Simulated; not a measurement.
Debugging a calculation of the elastic constants of HfHgO3, space group Pm-3m (the Python package of the program (0.2.0)).

`elastic.py`:
```python
# -*- coding: utf-8 -*-
import dft as az
import numpy as np

SETTINGS = {
    'xc': 'pbesol',
    'kmesh': (6, 6, 6),
}

crystal = (
    az.Lattice.of((4.122739, 0.0, 0.0), (0.0, 4.122739, 0.0), (0.0, 0.0, 4.122739))
    .atom('Hf', (0.5, 0.5, 0.5))
    .atom('Hg', (0.0, 0.0, 0.0))
    .atom('O', (0.5, 0.5, 0.0))
    .atom('O', (0.5, 0.0, 0.5))
    .atom('O', (0.0, 0.5, 0.5))
)

calculation = (
    crystal.calculation()
    .functional(SETTINGS['xc'])
    .pseudopotentials('paw')
    .basis(19 * az.Ha)
    .occupations(az.OccupationsMethod.FIXED)
    .kpoints(*SETTINGS['kmesh'])
)
out = calculation.elastic(az.ElasticMode.RELAXED_ION, amplitude=0.003).run(threads=1, backend='cpu')
elastic = out.elastic

print(np.array2string(np.round(elastic.c_gpa, 1) + 0.0, suppress_small=True))
print('Voigt stress of the unstrained cell (GPa, tension positive):', np.round(elastic.sigma0_gpa, 3) + 0.0)
print('smallest eigenvalue of C:', round(elastic.stability.min_eigenvalue_gpa, 1), 'GPa; stable:', elastic.stability.stable)
if elastic.stability.min_eigenvalue_gpa > 0:
    m = elastic.moduli
    anisotropy = 5 * m.g_voigt_gpa / m.g_reuss_gpa + m.k_voigt_gpa / m.k_reuss_gpa - 6
    print(f'Voigt K {m.k_voigt_gpa:.1f} G {m.g_voigt_gpa:.1f}; Reuss K {m.k_reuss_gpa:.1f} G {m.g_reuss_gpa:.1f}; universal anisotropy index {anisotropy:.3f}')
    S = np.linalg.inv(elastic.c_gpa)
    print('Young modulus along x, y, z (GPa):', np.round(1 / np.diag(S)[:3], 1))
    print('linear compressibility along x, y, z (1/TPa):', np.round(1000 * S[:3, :3].sum(axis=1), 2))
```

Output of `python elastic.py`:
```text
RunWarning: iter 1: σ=0 fill of 32 bands saw a band overlap (occupied 11.5598 eV > unoccupied 11.0764 eV) — on an unconverged iterate often a transient of an unconverged empty band; one that stands at the close is told there (band_overlap_at_count); if the run fails to converge, the spectrum is likely genuinely metallic at σ=0 — use a smearing of finite width or the tetrahedron method (which not every kind of run takes: see the entry of scf.occupations.method in the input reference), with at least one empty band (raise scf.n_extra_bands, or leave it out; where the count is already the smallest k-point's plane-wave count, raise basis.ecutwfc first)
RunWarning: a fill by count may have filled part of one level: at k-index 19 the highest filled band, 11.339854 eV, and the lowest empty band, 11.339854 eV, stand 1.776e-15 eV apart, within the solve's uncertainty, 3.162e-7 eV. If they are one level, whatever splits it, however little, can move the result. A smearing (`scf.occupations.method` with a `width`) well over the split that the run's distortions make, where the deck can take one, can fill the level evenly. On an open shell (a free atom, a radical) an even fill, a smearing's or one that the run's symmetry operations hold, can lie tenths of an eV above a state that splits the level, and an energy difference taken against it is then off by as much. To look for that state on an open shell, re-run with `crystal.symmetry.detect: false`, without `crystal.symmetry.time_reversal: true` (on a non-collinear deck from a starting moment too), where the deck allows it, and compare the energies; that run can end on one of several states, or fail to converge. If the gap is true, a tighter SCF threshold (`scf.convergence.dr2_threshold`, or `saddle.dr2_threshold`, `phonons.dr2_threshold` by `fd` or `hamiltonian.hubbard.lr.dr2_threshold` [...]
RunWarning: the bands overlap at the fill by count (32 filled at each k-point of a channel): the highest filled level, 11.428641 eV at k-index 9, stands 0.4456 eV over the lowest empty one, 10.983075 eV at k-index 0, so that a fill of the lowest levels lies lower and no gap is reported. A metal, or a carrier in a host's bands, wants a smearing of finite width or the tetrahedron method (`scf.occupations.method`). A defect's level that its images broaden is meant whole, and this fill is then the right one; a shifted mesh or single k-points narrow the overlap
Traceback (most recent call last):
  File "elastic.py", line 27, in <module>
    out = calculation.elastic(az.ElasticMode.RELAXED_ION, amplitude=0.003).run(threads=1, backend='cpu')
  ...
dft.NonConvergedError: elastic constants: refused after the reference cell's SCF. The lowest 32 bands at every k-point are filled, with no smearing (scf.occupations.method: fixed, or a scf.occupations.width too small to smear). At k = (0.000000, 0.000000, 0.000000) (k-index 0) the highest filled band, 10.983075 eV, and the lowest empty band, 10.983075 eV, cannot be told apart: 3.553e-15 eV apart, within the solve's uncertainty, 3.162e-7 eV. If they are one level, only part of it is filled; where a distorted cell splits that level, the result keeps changing however small elastic.amplitude is made. If the two levels are distinct, lower that uncertainty (tighten scf.convergence.dr2_threshold (unset: the batch's own, tighter default); where that does not lower it, raise scf.n_extra_bands). Otherwise set scf.occupations.method: fermi_dirac with scf.occupations.width left out (that changes the method: the result is a smeared one, and can differ much where the gap is narrow; this check is not made under a smearing, and the result can still depend on the amplitude or on the k-point mesh: how to check it, for each kind of run, stands in the Limitations named next). See [...]
```
(Warnings from the package without file and line, shortened; library frames cut from the traceback.)

Find the fault and give the corrected script.

The fault: fixed occupations, though the bands overlap at this level of theory. Mended:

```diff
--- before
+++ after
@@ -6,2 +6,4 @@
     'xc': 'pbesol',
+    'occupations': 'fermi_dirac',
+    'width_ev': 0.05,
     'kmesh': (6, 6, 6),
@@ -23,3 +25,3 @@
     .basis(19 * az.Ha)
-    .occupations(az.OccupationsMethod.FIXED)
+    .occupations(SETTINGS['occupations'], width=SETTINGS['width_ev'])
     .kpoints(*SETTINGS['kmesh'])
```

With that change:

```console
$ python elastic.py
[[277.9  88.2  88.2   0.    0.    0. ]
 [ 88.2 277.9  88.2   0.    0.    0. ]
 [ 88.2  88.2 277.9   0.    0.    0. ]
 [  0.    0.    0.   30.4   0.    0. ]
 [  0.    0.    0.    0.   30.4   0. ]
 [  0.    0.    0.    0.    0.   30.4]]
Voigt stress of the unstrained cell (GPa, tension positive): [4.252 4.252 4.252 0.    0.    0.   ]
smallest eigenvalue of C: 30.4 GPa; stable: True
Voigt K 151.4 G 56.2; Reuss K 151.4 G 41.8; universal anisotropy index 1.725
Young modulus along x, y, z (GPa): [235.4 235.4 235.4]
linear compressibility along x, y, z (1/TPa): [2.2 2.2 2.2]
```

No spin polarisation was allowed. The mesh is modest for a metal, so energies can be off by several to tens of meV an atom and pressures by half a GPa or more; differences at equal mesh fare better. A positive definite tensor excludes instabilities under uniform strain alone; phonons elsewhere in the zone can still be imaginary. The cell stands under -4.3 GPa at these settings. Spin-orbit coupling, which matters for elements this heavy, is left out. The structure comes from a database of computed cells and needn't be a stable or known phase. The constants belong to the cell that was strained; where it wasn't relaxed first it may be under stress. Timing: 70 s on 1 thread of Arm Neoverse V2 (shared host), peak memory 0.56 GiB.

(A comment or docstring line of the script was reworded after the run, the code is as it ran; lines on the test bed's own set-up are left out of the output.)
